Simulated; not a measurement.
# CdAg: two normal modes frozen in, part 2 of 3

A grid of calculations on CdAg (R-3m, No. 166; 2 atoms in the cell), to see where the energy is lowest and how it rises around there.

DFT LDA, scalar-relativistic, plane waves, PAW. Earlier steps stand in the parts before.

**3. Relaxing cell and atoms**

Input file input.yaml:

```yaml
crystal:
  lattice:
    - [1.5107047226, 0.8722057783, 4.7833891744]
    - [-1.5107047226, 0.8722057783, 4.7833891744]
    - [0.0, -1.7444115566, 4.7833891744]
  atoms:
    - { symbol: Cd, position: [0.5, 0.5, 0.5] }
    - { symbol: Ag, position: [0.0, 0.0, 0.0] }
basis:
  ecutwfc: 420
kpoints:
  mp_grid: { grid: [18, 18, 18] }
hamiltonian:
  xc: lda
  pseudopotentials: { kind: paw }
scf:
  occupations: { method: gaussian, width: 0.1 }
output:
  forces: true
  stress: true
  eigenvalues: true
  write_density: true
  write_potential: true
  elf: true
  volumetric_format: npy
relax:
  adjacent_minimum: "off"
  f_tol: 0.005
  max_steps: 80
  cell: { stress_tol: 0.05 }
```

Run with:

```bash
$ dft run input.yaml --threads 1 --pin off --max-ram 2048MiB --backend cpu --events-out ev --progress --plain --runs-dir out
```

What it wrote:

```text
Warning: RAYON_NUM_THREADS=1 ignored (pool sized by the plan → 1); use --threads N
basis.fft_grid_basis auto: the FFT boxes are laid along the combinations [[1, -1, 0], [0, 1, 0], [0, -1, 1]] of the cell's own vectors, 3.021, 5.092 and 3.021 Å long. The dense box has 24×36×24 points. Along the cell's own vectors, as sized, it would have 36×36×36, 2.25 times as many. Of the 12 symmetry operations that the crystal satisfies within crystal.symmetry.tolerance (time reversal apart; of a slab, those that keep its plane) the dense box along the cell's own vectors carries 12, and the one as laid loses 8 of those. basis.fft_grid_basis: typed keeps the cell's own vectors: state it where this run's energies or levels are differenced outside the engine with another run's, or held beside a run that keeps those vectors. Those combinations have planes normal to reciprocal vector 3, as the cell's own vectors have. Each planar average written beside output.write_density, output.write_potential has a row for each plane of the box: 24. The volumetric files lie along those combinations, not along the cell's own vectors: a cube or XSF file states them, and fields.json those of NumPy files.
Engine: dft, aarch64-unknown-linux-gnu
Pseudopotentials: kind: paw
Pseudopotential: Cd, paw, valence charge 20, recommended cutoff 420 eV (normal), Cd.paw
Pseudopotential: Ag, paw, valence charge 19, recommended cutoff 420 eV (normal), Ag.paw
Functional definition: SPW92
  exchange = slater_x
  correlation = pw_c
Crystal: 2 atoms, lattice volume = 37.817 Å³
Basis set: ecut = 420 eV, 717 PW (Γ), FFT grids on a1−a2, a2, −a2+a3
Bands: 24, of which v1, the nominal top of the filled ones, is band 20 counted from 1 (19 counted from 0)
Symmetry: 12 space group operations
Space group: R-3m (ITA 166), of the structure as read, at distance tolerance 3.4e-5 Å
k-points: 580 of 5832
Non-local potential: Cd, projectors of the file, l = 0: 3, l = 1: 2, l = 2: 2, l = 3: 1
Non-local potential: Ag, projectors of the file, l = 0: 3, l = 1: 2, l = 2: 2, l = 3: 1
PAW form: soft (Blöchl's): semilocal exchange-correlation on the pseudo side does not see the compensation charge
PAW frozen core: Cd, regenerated for the run's functional, and the local potential with it (the file was generated under x = pbe(κ = 0.804, μ = 0.2195149727645171), c = pbe(β = 0.06672455060314922))
PAW frozen core: Ag, regenerated for the run's functional, and the local potential with it (the file was generated under x = pbe(κ = 0.804, μ = 0.2195149727645171), c = pbe(β = 0.06672455060314922))
PAW one-centre angular grid: Cd, 590 points (default); XC on 64 Gauss nodes
PAW one-centre angular grid: Ag, 590 points (default); XC on 64 Gauss nodes
Initial density: superposition of atomic densities (neutral atoms: chi_scale 0, normalization atom), corrected by the library's trained network
Initial wavefunctions: pseudopotential atomic-orbital guess
Functional: x = slater, c = lda
SCF iter   1: F=—  HF=-15576.095542 eV  |F-HF|=—  |Δ(HF+E_count)|=         —  Δρ=1.15e-2  dr2=3.82e-2  ethr=1.77e-3  ⟨swp⟩=5.3  Hψ=52781  notcnv=0
preconditioner: auto → Kerker (q_TF=auto, 2.742 Å⁻¹)  [metal: Δε(μ)=0.012 eV  Ē_g=12.615 eV  σ=0.100 eV  W_gap=0.07  n_scr=16 (ndim 8)  ℏωp=29.0 eV  f_vac=0.000  D(μ)=0.53/eV (n_scr^D=2)]
SCF iter   2: F=—  HF=-15576.085020 eV  |F-HF|=—  |Δ(HF+E_count)|=   1.05e-2  Δρ=3.68e-3  dr2=2.81e-3  ethr=9.81e-5  ⟨swp⟩=3.0  Hψ=27750  notcnv=0
SCF iter   3: F=—  HF=-15576.084218 eV  |F-HF|=—  |Δ(HF+E_count)|=   8.02e-4  Δρ=1.38e-3  dr2=2.77e-4  ethr=7.20e-6  ⟨swp⟩=2.0  Hψ=16991  notcnv=0
SCF iter   4: F=—  HF=-15576.084172 eV  |F-HF|=—  |Δ(HF+E_count)|=   4.58e-5  Δρ=2.35e-4  dr2=2.77e-5  ethr=7.11e-7  ⟨swp⟩=2.7  Hψ=24554  notcnv=0
SCF iter   5: F=—  HF=-15576.084181 eV  |F-HF|=—  |Δ(HF+E_count)|=   8.72e-6  Δρ=9.12e-5  dr2=5.42e-6  ethr=7.10e-8  ⟨swp⟩=2.7  Hψ=23750  notcnv=0
SCF iter   6: F=—  HF=-15576.084179 eV  |F-HF|=—  |Δ(HF+E_count)|=   1.26e-6  Δρ=3.28e-5  dr2=4.18e-7  ethr=1.39e-8  ⟨swp⟩=2.2  Hψ=19731  notcnv=0
SCF iter   7: F=-15576.084179 eV  HF=-15576.084179 eV  |F-HF|=1.73e-8  |Δ(HF+E_count)|=   1.22e-7  Δρ=5.74e-6  dr2=2.21e-8  ethr=2.56e-10  ⟨swp⟩=9.1  Hψ=85212  notcnv=0
SCF 1 converged in 7 iterations: F = -15576.084179 eV  dr2 = 2.21e-8
relax step   1: F+E_penalty+E_count = -15576.08417930 eV  Δ(F+E_penalty+E_count) = +0.000e0 eV  max|allowed force component| = 2.798e-28 eV/Å  Δτ_max = 0.0000 Å  P = -7.106 GPa  Ω = 37.817 Å³  (7 SCF iters, dr2 threshold 1.00e-7 eV, accepted)
Crystal: 2 atoms, lattice volume = 32.780 Å³
Basis set: ecut = 420 eV, 651 PW (Γ), FFT grids on a1−a2, a2, −a2+a3
Initial density: handed on by an earlier stage of this run
Initial wavefunctions: those handed on with the density
iter 1 solved again at ethr=2.41e-4 eV; its pass at ethr=3.10e-3 eV (dr2=9.38e-2 eV) is discarded
SCF iter   1: F=—  HF=-15576.135749 eV  |F-HF|=—  |Δ(HF+E_count)|=         —  Δρ=1.50e-2  dr2=9.41e-2  ethr=2.41e-4  ⟨swp⟩=1.0  Hψ=68756  notcnv=0
preconditioner: auto → Kerker (q_TF=auto, 2.808 Å⁻¹)  [metal: Δε(μ)=0.024 eV  Ē_g=13.748 eV  σ=0.100 eV  W_gap=0.14  n_scr=16 (ndim 8)  ℏωp=31.1 eV  f_vac=0.000  D(μ)=0.48/eV (n_scr^D=2)]
SCF iter   2: F=—  HF=-15576.113226 eV  |F-HF|=—  |Δ(HF+E_count)|=   2.25e-2  Δρ=5.86e-3  dr2=1.35e-2  ethr=2.41e-4  ⟨swp⟩=2.0  Hψ=19498  notcnv=0
SCF iter   3: F=—  HF=-15576.109529 eV  |F-HF|=—  |Δ(HF+E_count)|=   3.70e-3  Δρ=2.49e-3  dr2=2.18e-3  ethr=3.46e-5  ⟨swp⟩=1.1  Hψ=15011  notcnv=0
SCF iter   4: F=—  HF=-15576.109024 eV  |F-HF|=—  |Δ(HF+E_count)|=   5.05e-4  Δρ=5.17e-4  dr2=1.09e-4  ethr=5.58e-6  ⟨swp⟩=1.9  Hψ=20793  notcnv=0
SCF iter   5: F=—  HF=-15576.109000 eV  |F-HF|=—  |Δ(HF+E_count)|=   2.37e-5  Δρ=1.83e-4  dr2=2.36e-5  ethr=2.79e-7  ⟨swp⟩=2.6  Hψ=25889  notcnv=0
SCF iter   6: F=—  HF=-15576.108994 eV  |F-HF|=—  |Δ(HF+E_count)|=   6.05e-6  Δρ=8.45e-5  dr2=3.06e-6  ethr=6.06e-8  ⟨swp⟩=2.0  Hψ=18349  notcnv=0
SCF iter   7: F=-15576.108993 eV  HF=-15576.108994 eV  |F-HF|=7.96e-8  |Δ(HF+E_count)|=   8.18e-7  Δρ=2.03e-5  dr2=1.31e-7  ethr=5.13e-10  ⟨swp⟩=6.9  Hψ=92872  notcnv=0
SCF 2 converged in 7 iterations: F = -15576.108993 eV  dr2 = 1.31e-7
relax step   2: F+E_penalty+E_count = -15576.10899350 eV  Δ(F+E_penalty+E_count) = -2.481e-2 eV  max|allowed force component| = 2.524e-29 eV/Å  Δτ_max = 0.0000 Å  P = +8.001 GPa  Ω = 32.780 Å³  energy of the carried Pulay correction = +8.601e-4 eV  (7 SCF iters, dr2 threshold 2.00e-7 eV, accepted)
Crystal: 2 atoms, lattice volume = 35.270 Å³
Basis set: ecut = 420 eV, 675 PW (Γ), FFT grids on a1−a2, a2, −a2+a3
iter 1 solved again at ethr=6.99e-5 eV; its pass at ethr=3.10e-3 eV (dr2=2.73e-2 eV) is discarded
SCF iter   1: F=—  HF=-15576.163364 eV  |F-HF|=—  |Δ(HF+E_count)|=         —  Δρ=7.65e-3  dr2=2.78e-2  ethr=6.99e-5  ⟨swp⟩=1.0  Hψ=70329  notcnv=0
preconditioner: auto → Kerker (q_TF=auto, 2.774 Å⁻¹)  [metal: Δε(μ)=0.012 eV  Ē_g=13.312 eV  σ=0.100 eV  W_gap=0.07  n_scr=16 (ndim 8)  ℏωp=30.0 eV  f_vac=0.000  D(μ)=0.50/eV (n_scr^D=2)]
SCF iter   2: F=—  HF=-15576.156707 eV  |F-HF|=—  |Δ(HF+E_count)|=   6.66e-3  Δρ=3.17e-3  dr2=4.50e-3  ethr=6.99e-5  ⟨swp⟩=2.0  Hψ=16533  notcnv=0
SCF iter   3: F=—  HF=-15576.155473 eV  |F-HF|=—  |Δ(HF+E_count)|=   1.23e-3  Δρ=1.33e-3  dr2=7.38e-4  ethr=1.15e-5  ⟨swp⟩=1.2  Hψ=15225  notcnv=0
SCF iter   4: F=—  HF=-15576.155307 eV  |F-HF|=—  |Δ(HF+E_count)|=   1.67e-4  Δρ=2.94e-4  dr2=3.89e-5  ethr=1.89e-6  ⟨swp⟩=2.4  Hψ=21751  notcnv=0
SCF iter   5: F=—  HF=-15576.155294 eV  |F-HF|=—  |Δ(HF+E_count)|=   1.26e-5  Δρ=1.05e-4  dr2=8.85e-6  ethr=9.98e-8  ⟨swp⟩=2.8  Hψ=24619  notcnv=0
SCF iter   6: F=—  HF=-15576.155292 eV  |F-HF|=—  |Δ(HF+E_count)|=   2.21e-6  Δρ=4.90e-5  dr2=1.10e-6  ethr=2.27e-8  ⟨swp⟩=2.1  Hψ=18249  notcnv=0
SCF iter   7: F=-15576.155291 eV  HF=-15576.155292 eV  |F-HF|=4.36e-8  |Δ(HF+E_count)|=   2.85e-7  Δρ=1.37e-5  dr2=6.63e-8  ethr=5.13e-10  ⟨swp⟩=8.9  Hψ=89240  notcnv=0
SCF 3 converged in 7 iterations: F = -15576.155291 eV  dr2 = 6.63e-8
relax step   3: F+E_penalty+E_count = -15576.15529149 eV  Δ(F+E_penalty+E_count) = -4.630e-2 eV  max|allowed force component| = 1.346e-28 eV/Å  Δτ_max = 0.0000 Å  P = -1.258 GPa  Ω = 35.270 Å³  energy of the carried Pulay correction = +4.203e-4 eV  (7 SCF iters, dr2 threshold 2.00e-7 eV, accepted)
Crystal: 2 atoms, lattice volume = 34.867 Å³
iter 1 solved again at ethr=1.60e-6 eV; its pass at ethr=3.10e-3 eV (dr2=6.24e-4 eV) is discarded
SCF iter   1: F=—  HF=-15576.157226 eV  |F-HF|=—  |Δ(HF+E_count)|=         —  Δρ=1.22e-3  dr2=6.87e-4  ethr=1.60e-6  ⟨swp⟩=2.0  Hψ=67461  notcnv=0
preconditioner: auto → Kerker (q_TF=auto, 2.780 Å⁻¹)  [metal: Δε(μ)=0.021 eV  Ē_g=13.336 eV  σ=0.100 eV  W_gap=0.11  n_scr=16 (ndim 8)  ℏωp=30.2 eV  f_vac=0.000  D(μ)=0.49/eV (n_scr^D=2)]
SCF iter   2: F=—  HF=-15576.157072 eV  |F-HF|=—  |Δ(HF+E_count)|=   1.54e-4  Δρ=4.85e-4  dr2=1.01e-4  ethr=1.60e-6  ⟨swp⟩=2.0  Hψ=16808  notcnv=0
SCF iter   3: F=—  HF=-15576.157036 eV  |F-HF|=—  |Δ(HF+E_count)|=   3.61e-5  Δρ=2.08e-4  dr2=1.70e-5  ethr=2.59e-7  ⟨swp⟩=1.1  Hψ=14369  notcnv=0
SCF iter   4: F=—  HF=-15576.157032 eV  |F-HF|=—  |Δ(HF+E_count)|=   3.92e-6  Δρ=4.55e-5  dr2=8.43e-7  ethr=4.35e-8  ⟨swp⟩=2.4  Hψ=21563  notcnv=0
SCF iter   5: F=-15576.157032 eV  HF=-15576.157032 eV  |F-HF|=1.52e-7  |Δ(HF+E_count)|=   2.12e-7  Δρ=1.53e-5  dr2=1.73e-7  ethr=5.13e-10  ⟨swp⟩=8.6  Hψ=84896  notcnv=0
SCF 4 converged in 5 iterations: F = -15576.157032 eV  dr2 = 1.73e-7
relax step   4: F+E_penalty+E_count = -15576.15703161 eV  Δ(F+E_penalty+E_count) = -1.740e-3 eV  max|allowed force component| = 7.152e-29 eV/Å  Δτ_max = 0.0000 Å  P = -0.038 GPa  Ω = 34.867 Å³  energy of the carried Pulay correction = +4.895e-4 eV  (5 SCF iters, dr2 threshold 2.00e-7 eV, accepted)
Crystal: 2 atoms, lattice volume = 34.855 Å³
iter 1 solved again at ethr=6.59e-9 eV; its pass at ethr=3.10e-3 eV (dr2=2.57e-6 eV) is discarded
SCF iter   1: F=—  HF=-15576.157053 eV  |F-HF|=—  |Δ(HF+E_count)|=         —  Δρ=6.00e-5  dr2=1.58e-6  ethr=6.59e-9  ⟨swp⟩=2.2  Hψ=66297  notcnv=0
preconditioner: auto → Kerker (q_TF=auto, 2.780 Å⁻¹)  [metal: Δε(μ)=0.017 eV  Ē_g=13.348 eV  σ=0.100 eV  W_gap=0.10  n_scr=16 (ndim 8)  ℏωp=30.2 eV  f_vac=0.000  D(μ)=0.49/eV (n_scr^D=2)]
SCF iter   2: F=—  HF=-15576.157052 eV  |F-HF|=—  |Δ(HF+E_count)|=   3.20e-7  Δρ=2.56e-5  dr2=2.92e-7  ethr=4.05e-9  ⟨swp⟩=2.0  Hψ=16663  notcnv=0
SCF iter   3: F=—  HF=-15576.157052 eV  |F-HF|=—  |Δ(HF+E_count)|=   6.73e-8  Δρ=1.10e-5  dr2=7.43e-8  ethr=1.56e-10  ⟨swp⟩=7.0  Hψ=71491  notcnv=0
SCF iter   4: F=-15576.157052 eV  HF=-15576.157052 eV  |F-HF|=4.13e-9  |Δ(HF+E_count)|=   1.74e-8  Δρ=3.31e-6  dr2=5.58e-9  ethr=1.56e-10  ⟨swp⟩=6.6  Hψ=68638  notcnv=0
SCF 5 converged in 4 iterations: F = -15576.157052 eV  dr2 = 5.58e-9
relax step   5: F+E_penalty+E_count = -15576.15705234 eV  Δ(F+E_penalty+E_count) = -2.073e-5 eV  max|allowed force component| = 1.010e-28 eV/Å  Δτ_max = 0.0000 Å  P = +0.004 GPa  Ω = 34.855 Å³  energy of the carried Pulay correction = +4.916e-4 eV  (4 SCF iters, dr2 threshold 6.10e-8 eV, accepted)
Initial wavefunctions: pseudopotential atomic-orbital guess (no wavefunctions were taken with the density)
iter 1 solved again at ethr=4.79e-9 eV; its pass at ethr=3.10e-3 eV (dr2=1.87e-6 eV) is discarded
SCF iter   1: F=—  HF=-15576.156461 eV  |F-HF|=—  |Δ(HF+E_count)|=         —  Δρ=1.53e-4  dr2=1.37e-6  ethr=4.79e-9  ⟨swp⟩=3.7  Hψ=91516  notcnv=0
SCF iter   2: F=—  HF=-15576.156461 eV  |F-HF|=—  |Δ(HF+E_count)|=   4.49e-7  Δρ=7.43e-5  dr2=3.41e-7  ethr=3.50e-9  ⟨swp⟩=2.0  Hψ=23561  notcnv=0
SCF iter   3: F=—  HF=-15576.156461 eV  |F-HF|=—  |Δ(HF+E_count)|=   5.38e-9  Δρ=2.03e-5  dr2=3.72e-8  ethr=8.76e-10  ⟨swp⟩=1.0  Hψ=13920  notcnv=0
SCF iter   4: F=—  HF=-15576.156461 eV  |F-HF|=—  |Δ(HF+E_count)|=   6.66e-9  Δρ=2.05e-6  dr2=6.46e-10  ethr=9.54e-11  ⟨swp⟩=2.0  Hψ=16644  notcnv=0
SCF iter   5: F=—  HF=-15576.156461 eV  |F-HF|=—  |Δ(HF+E_count)|=  2.87e-10  Δρ=7.81e-7  dr2=1.39e-10  ethr=1.66e-12  ⟨swp⟩=2.0  Hψ=23721  notcnv=0
SCF iter   6: F=-15576.156461 eV  HF=-15576.156461 eV  |F-HF|=9.09e-12  |Δ(HF+E_count)|=  1.46e-11  Δρ=1.59e-7  dr2=1.56e-11  ethr=1.00e-12  ⟨swp⟩=3.3  Hψ=62193  notcnv=0
SCF 6 converged in 6 iterations: F = -15576.156461 eV  dr2 = 1.56e-11
relax step   6: F+E_penalty+E_count = -15576.15646096 eV  Δ(F+E_penalty+E_count) = +5.914e-4 eV  max|allowed force component| = 4.039e-28 eV/Å  Δτ_max = 0.0000 Å  P = +0.011 GPa  Ω = 34.855 Å³  stress off target by 4.16e-2 GPa  SCF on the basis re-selected at this cell (its energy is not comparable with the rows above)  (6 SCF iters)
basis re-selected at this cell: Δ(F+E_penalty+E_count) = +5.914e-4 eV, ΔP = +0.007 GPa vs the last step (what re-selecting the basis moved, of the pressure what is left beyond the Pulay correction that the steps carried, after the strain that the cell walked since its last selection, with what the two solves' SCF thresholds leave and, on support functions, any second-order correction that the steps lacked; it is no measure of the basis error at this ecutwfc). The dense FFT grid was sized anew with the basis: this SCF ran on 20×36×20 points, the steps before it on 24×36×24, so part of this shift can come from that change (see relax.cell in the input reference). This SCF's stress stands 4.16e-2 GPa from its target on what of the cell is left free (relax.cell.stress_tol is 5.00e-2 GPa) and its largest allowed force component is 4.04e-28 eV/Å (relax.f_tol is 5.00e-3 eV/Å): within both
SCF converged after 6 iterations
Free energy (F): -15576.156461 eV
Harris-Foulkes:  -15576.156461 eV  (|F-HF|=9.09e-12)
Internal energy: -15576.154028 eV  (E = F + TS)
E sigma→0 (E₀):  -15576.155244 eV
Entropy (-TS):   -0.002433 eV (-1.217 meV/atom)
Fermi energy:    17.702867 eV
--- Per-component energies (eV) ---
  E_band       = -570.460158
  E_kinetic    = 1034.133994
  E_local      = -4799.806081  (includes V_loc(G=0)·N_el)
  E_nonlocal   = 125.403732
  E_hartree    = 2239.768324
  E_xc         = -361.083385
  E_vxc        = -458.457587  (∫ρ·V_xc dr)
  E_paw        = -7715.682153  (= ΣΔE_a)
  E_vpaw       = -951.271308  (= ΣTr[D̂ρ^β])
  E_aug_tail   = 0.000278  (compensation charges beyond the density's cutoff)
  E_ewald      = -6100.380113
  E_core_change = 1.491376  (= ΣΔE_core)
  E_smearing   = -0.002433  (= −TS)
  E_closure    = -0.000000  (closes the sum)
  Σ components = -15576.156461   (vs F -15576.156461, Δ=0.00e0)
--- Forces (eV/Å), atoms counted from 1 ---
  atom   1  Cd     0.00000000     0.00000000    -0.00000000
  atom   2  Ag    -0.00000000     0.00000000     0.00000000
  max |Σ_I F_I| component: 8.08e-28 eV/Å
--- Stress (GPa, compression-positive) ---
        0.037605      -0.000000       0.000000
       -0.000000       0.037605       0.000000
        0.000000       0.000000      -0.041599
  P = ⅓ Tr σ = 0.0112 GPa (0.112 kbar)
--- Band table (eV; the first three rows and the last of 580) ---
  k-point 0: bands = ["-85.1853", "-74.5651", "-46.2993", "-46.2993", "-46.2878", "-38.1639", "-38.0285", "-38.0285", "7.7347", "8.3717", "8.3717", "8.4354", "9.0184", "9.0184", "11.6993", "12.7735", "12.7735", "13.6064", "13.6064", "16.0039", "19.4843", "31.2013", "32.3672", "32.6308"]
  k-point 1: bands = ["-85.1852", "-74.5648", "-46.3012", "-46.2998", "-46.2876", "-38.1636", "-38.0316", "-38.0293", "7.7807", "8.3565", "8.4027", "8.5011", "8.9869", "9.0152", "11.7366", "12.7470", "12.8120", "13.4827", "13.5933", "16.2001", "19.5370", "31.0096", "32.0419", "32.3445"]
  k-point 2: bands = ["-85.1848", "-74.5641", "-46.3065", "-46.3012", "-46.2870", "-38.1626", "-38.0403", "-38.0315", "7.8926", "8.3189", "8.4929", "8.7101", "8.9005", "9.0060", "11.8390", "12.6791", "12.9247", "13.2048", "13.5554", "16.6794", "19.7139", "29.7196", "31.6674", "31.8225"]
  k-point 579: bands = ["-85.1853", "-74.5651", "-46.2993", "-46.2993", "-46.2874", "-38.1648", "-38.0286", "-38.0286", "7.8007", "8.4017", "8.4017", "9.0966", "9.0966", "10.2216", "10.7122", "12.3529", "12.6863", "12.6863", "13.4694", "13.4694", "27.3198", "27.7410", "32.2946", "32.9968"]
--- Relaxed structure (5 steps of the walk, 5 accepted, 1 SCFs on fresh bases) ---
  F+E_penalty+E_count = -15576.15646096 eV   max|allowed force component| = 4.039e-28 eV/Å   (the final SCF, on the basis selected at the relaxed cell)
  cell:  # Å, volume = 34.8552 Å³
    - [1.4726800774828595, 0.8502522391649275, 4.639377683351141]
    - [-1.4726800774828595, 0.8502522391649275, 4.639377683351141]
    - [-9.785137622298257e-18, -1.700504478329855, 4.639377683351141]
  atoms:
    - { symbol: Cd, position: [0.5000000000000001, 0.5000000000000001, 0.5000000000000001] }
    - { symbol: Ag, position: [4.883838877031599e-35, -3.8807914105894856e-35, -1.3385714143809734e-35] }
```

Wall time 5.1 min (1 thread of Arm Neoverse N1, shared host); peak memory 0.73 GiB.

The steps of the relaxation:

| step | energy from step 1 (eV/cell) | largest force component (eV/Å) | pressure (GPa) | volume (Å³) |
| --- | --- | --- | --- | --- |
| 1 | 0.0000 | 0.0000 | -7.11 | 37.82 |
| 2 | -0.0248 | 0.0000 | 8.00 | 32.78 |
| 3 | -0.0711 | 0.0000 | -1.26 | 35.27 |
| 4 | -0.0729 | 0.0000 | -0.04 | 34.87 |
| 5 | -0.0729 | 0.0000 | 0.00 | 34.86 |
| 6 | -0.0723 | 0.0000 | 0.01 | 34.86 |

Step 1 is the start. Step 6 repeats the geometry before it on a plane-wave basis chosen anew for that cell, so its energy need not be comparable with the rows above.

Lengths and angles in the start's conventional setting:

|  | before | after | change |
| --- | --- | --- | --- |
| a (Å) | 3.021 | 2.945 | -2.5 % |
| b (Å) | 3.021 | 2.945 | -2.5 % |
| c (Å) | 14.350 | 13.918 | -3.0 % |
| volume (Å³/atom) | 18.91 | 17.43 | -7.8 % |
| shortest distance (Å) | 2.960 | 2.876 | -2.8 % |
| space group (0.01 Å) | R-3m | R-3m | same |

Forces and stress were held to the start's 12 operations: a distortion of lower symmetry was not tested.

Axes a, b and c in the maps are those of this run's conventional cell (a, b, c = 2.945, 2.945, 13.918 Å).

Density in a lattice plane of the grid's cell (edges 2.95 and 13.92 Å, at 0.000 of the third edge), which holds Cd and Ag.

Values in e/Å³, 12 rows by 6 columns:
```
 0.37  0.28  0.19  0.17  0.19  0.28
 0.15  0.23  0.66  1.32  0.66  0.23
 0.10  0.12  0.19  0.24  0.19  0.12
 0.15  0.23  0.69  1.41  0.70  0.23
 0.34  0.26  0.19  0.17  0.19  0.26
24.47 10.04  0.80  0.20  0.80 10.04
 0.34  0.26  0.19  0.17  0.19  0.26
 0.15  0.23  0.70  1.41  0.69  0.23
 0.10  0.12  0.19  0.24  0.19  0.12
 0.15  0.23  0.66  1.32  0.66  0.23
 0.37  0.28  0.19  0.17  0.19  0.28
21.16  9.13  0.84  0.20  0.84  9.13
```
Columns run along the first of these edges and rows up along the second, over one cell in 6 and 12 even steps from the bottom left corner. Atoms in the plane (fractional): Cd at (0.00, 0.50), Ag at (0.00, 0.00).

ELF in the same plane.

Ten even steps from '0' (0.17) to '9' (0.89):
```
420002
000000
100100
000100
000000
000100
001210
000000
320002
951015
320002
000000
001210
000100
000000
000100
100100
000000
420002
961016
```
Columns run along the first of these edges and rows up along the second, over one cell in 6 and 20 even steps from the bottom left corner. Atoms in the plane (fractional): Cd at (0.00, 0.50), Ag at (0.00, 0.00).

Both are smooth fields of the valence electrons: close to the nuclei they are not physical.

**4. Reference run**

Input file input.yaml:

```yaml
crystal:
  lattice:
    - [1.4726800775, 0.8502522392, 4.6393776834]
    - [-1.4726800775, 0.8502522392, 4.6393776834]
    - [0.0, -1.7005044783, 4.6393776834]
  atoms:
    - { symbol: Cd, position: [0.5, 0.5, 0.5] }
    - { symbol: Ag, position: [0.0, 0.0, 0.0] }
basis:
  ecutwfc: 420
kpoints:
  mp_grid: { grid: [18, 18, 18] }
hamiltonian:
  xc: lda
  pseudopotentials: { kind: paw }
scf:
  occupations: { method: gaussian, width: 0.15 }
output:
  forces: true
  stress: true
  eigenvalues: true
```

Run with:

```bash
$ dft run input.yaml --threads 1 --pin off --max-ram 2048MiB --backend cpu --events-out ev --progress --plain --runs-dir out
```

What it wrote (excerpt; [...] marks lines left out):

```text
Warning: RAYON_NUM_THREADS=1 ignored (pool sized by the plan → 1); use --threads N
[...]
Pseudopotentials: kind: paw
Pseudopotential: Cd, paw, valence charge 20, recommended cutoff 420 eV (normal), Cd.paw
Pseudopotential: Ag, paw, valence charge 19, recommended cutoff 420 eV (normal), Ag.paw
Functional definition: SPW92
[...]
Crystal: 2 atoms, lattice volume = 34.855 Å³
Basis set: ecut = 420 eV, 675 PW (Γ), FFT grids on a1−a3, a2−a3, a3
[...]
Entropy (-TS):   -0.005645 eV (-2.822 meV/atom)
Fermi energy:    17.702222 eV
[...]
--- Forces (eV/Å), atoms counted from 1 ---
  atom   1  Cd     0.00000000     0.00000000    -0.00000000
  atom   2  Ag     0.00000000    -0.00000000    -0.00000000
[...]
--- Stress (GPa, compression-positive) ---
        0.032787       0.000000       0.000000
        0.000000       0.032787      -0.000000
        0.000000      -0.000000      -0.008733
  P = ⅓ Tr σ = 0.0189 GPa (0.189 kbar)
--- Band table (eV; the first three rows and the last of 580) ---
[... band rows left out ...]
[...]
```

Run time: 38 s. Hardware: 1 thread of Arm Neoverse N1, shared host; peak memory 0.59 GiB.

[end of part 2 of 3]
